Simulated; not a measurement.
# Al16HN16Cl: the cost of one run

Program: an electronic-structure code. Level of theory: DFT PBE+D3(BJ), scalar-relativistic, plane waves, PAW. These are calculated values, not measurements.

2 further runs of the same task are left out: 2 set aside as unsound or not needed.

## (1) The structure to begin with

Symmetry: P3m1, No. 156, trigonal system. Conventional cell: a = 3.109 Å, b = 3.109 Å, c = 24.056 Å, α = 90.00°, β = 90.00°, γ = 120.00°. N (site symmetry 3m) is surrounded by 3 Al at 1.89 Å. Al (site symmetry 3m) has 4 N at 1.89 to 1.90 Å as nearest neighbours. N (site symmetry 3m) is surrounded by 4 Al at 1.89 to 1.90 Å. Al (site symmetry 3m) is surrounded by 4 N at 1.89 to 1.95 Å. N (site symmetry 3m) is surrounded by 4 Al at 1.86 to 1.95 Å. Around Al (site symmetry 3m) lie 4 N at 1.86 to 1.98 Å. N (site symmetry 3m) has 4 Al at 1.87 to 1.98 Å as nearest neighbours. Al (site symmetry 3m) is surrounded by 3 N at 1.87 Å.

As a file:

```
N Al
1.0
     6.21883    0.00000    0.00000
    -3.10942    5.38567    0.00000
     0.00000    0.00000   24.05625
N Al
16 16
Direct
  0.16667 0.33333 0.33255
  0.16667 0.83333 0.33255
  0.66667 0.33333 0.33255
  0.66667 0.83333 0.33255
  0.33333 0.16667 0.43604
  0.33333 0.66667 0.43604
  0.83333 0.16667 0.43604
  0.83333 0.66667 0.43604
  0.16667 0.33333 0.54174
  0.16667 0.83333 0.54174
  0.66667 0.33333 0.54174
  0.66667 0.83333 0.54174
  0.33333 0.16667 0.64423
  0.33333 0.66667 0.64423
  0.83333 0.16667 0.64423
  0.83333 0.66667 0.64423
  0.33333 0.16667 0.35700
  0.33333 0.66667 0.35700
  0.83333 0.16667 0.35700
  0.83333 0.66667 0.35700
  0.16667 0.33333 0.46048
  0.16667 0.83333 0.46048
  0.66667 0.33333 0.46048
  0.66667 0.83333 0.46048
  0.33333 0.16667 0.56191
  0.33333 0.66667 0.56191
  0.83333 0.16667 0.56191
  0.83333 0.66667 0.56191
  0.16667 0.33333 0.66572
  0.16667 0.83333 0.66572
  0.66667 0.33333 0.66572
  0.66667 0.83333 0.66572
```

Miller indices refer to the conventional cell of the relaxed bulk, P6_3mc (No. 186): a = 3.109 Å, b = 3.109 Å, c = 4.979 Å, α = 90.00°, β = 90.00°, γ = 120.00°.

This (001) slab, 8.1 Å thick as cut, with 16 Å of vacuum, in a 2×2 surface cell; its outer planes are Al (top) and N (bottom), was relaxed beforehand with its lower half held: -14779.3765 eV, work function 4.03 eV (top face), 7.67 eV (bottom face), dipole along +c 0.674 e·Å per cell.

## (2) HCl, tilted, over a bridge (N-Al) site

input.yaml

```yaml
crystal:
  lattice:
    - [6.2188310403, 0.0, 0.0]
    - [-3.1094155201, 5.3856656627, 0.0]
    - [0.0, 0.0, 26.9464460775]
  atoms:
    - { symbol: "N", position: [0.1666666667, 0.3333333333, 0.2968851616] }
    - { symbol: "N", position: [0.1666666667, 0.8333333333, 0.2968851616] }
    - { symbol: "N", position: [0.6666666667, 0.3333333333, 0.2968851616] }
    - { symbol: "N", position: [0.6666666667, 0.8333333333, 0.2968851616] }
    - { symbol: Al, position: [0.3333333333, 0.1666666667, 0.3187087904] }
    - { symbol: Al, position: [0.3333333333, 0.6666666667, 0.3187087904] }
    - { symbol: Al, position: [0.8333333333, 0.1666666667, 0.3187087904] }
    - { symbol: Al, position: [0.8333333333, 0.6666666667, 0.3187087904] }
    - { symbol: "N", position: [0.3333333333, 0.1666666667, 0.3892681154] }
    - { symbol: "N", position: [0.3333333333, 0.6666666667, 0.3892681154] }
    - { symbol: "N", position: [0.8333333333, 0.1666666667, 0.3892681154] }
    - { symbol: "N", position: [0.8333333333, 0.6666666667, 0.3892681154] }
    - { symbol: Al, position: [0.1666666667, 0.3333333333, 0.4110917441] }
    - { symbol: Al, position: [0.1666666667, 0.8333333333, 0.4110917441] }
    - { symbol: Al, position: [0.6666666667, 0.3333333333, 0.4110917441] }
    - { symbol: Al, position: [0.6666666667, 0.8333333333, 0.4110917441] }
    - { symbol: "N", position: [0.1666666667, 0.3333333333, 0.4836339661] }
    - { symbol: "N", position: [0.1666666667, 0.8333333333, 0.4836339661] }
    - { symbol: "N", position: [0.6666666667, 0.3333333333, 0.4836339661] }
    - { symbol: "N", position: [0.6666666667, 0.8333333333, 0.4836339661] }
    - { symbol: Al, position: [0.3333333333, 0.1666666667, 0.5016390731] }
    - { symbol: Al, position: [0.3333333333, 0.6666666667, 0.5016390731] }
    - { symbol: Al, position: [0.8333333333, 0.1666666667, 0.5016390731] }
    - { symbol: Al, position: [0.8333333333, 0.6666666667, 0.5016390731] }
    - { symbol: "N", position: [0.3333333333, 0.1666666667, 0.575134733] }
    - { symbol: "N", position: [0.3333333333, 0.6666666667, 0.575134733] }
    - { symbol: "N", position: [0.8333333333, 0.1666666667, 0.575134733] }
    - { symbol: "N", position: [0.8333333333, 0.6666666667, 0.575134733] }
    - { symbol: Al, position: [0.1666666667, 0.3333333333, 0.5943131584] }
    - { symbol: Al, position: [0.1666666667, 0.8333333333, 0.5943131584] }
    - { symbol: Al, position: [0.6666666667, 0.3333333333, 0.5943131584] }
    - { symbol: Al, position: [0.6666666667, 0.8333333333, 0.5943131584] }
    - { symbol: Cl, position: [0.1256221735, 0.2900680736, 0.7104769] }
    - { symbol: H, position: [0.25, 0.25, 0.6774410037] }
basis:
  ecutwfc: 420
kpoints:
  mp_grid: { grid: [3, 3, 1] }
hamiltonian:
  xc: pbe
  dispersion: d3bj
scf:
  occupations: { method: gaussian, width: 0.05 }
output:
  forces: true
  eigenvalues: true
relax:
  adjacent_minimum: "off"
  f_tol: 0.04
  max_steps: 100
  constraints: [{ sites: [0, 1, 2, 3, 4, 5, 6, 7, 8, 9, 10, 11, 12, 13, 14, 15] }]
efield:
  axis: 3
  dipole_correction: true
  ramp_width: 0.04
```

On the command line:

```
$ dft run input.yaml --threads 2 --pin off --max-ram 6144MiB --backend cpu --events-out ev --progress --plain --runs-dir out
```

What time and memory should one allow on 2 threads of Arm Neoverse V1, shared host?

About 14 min, with a peak of 1.5 GiB.
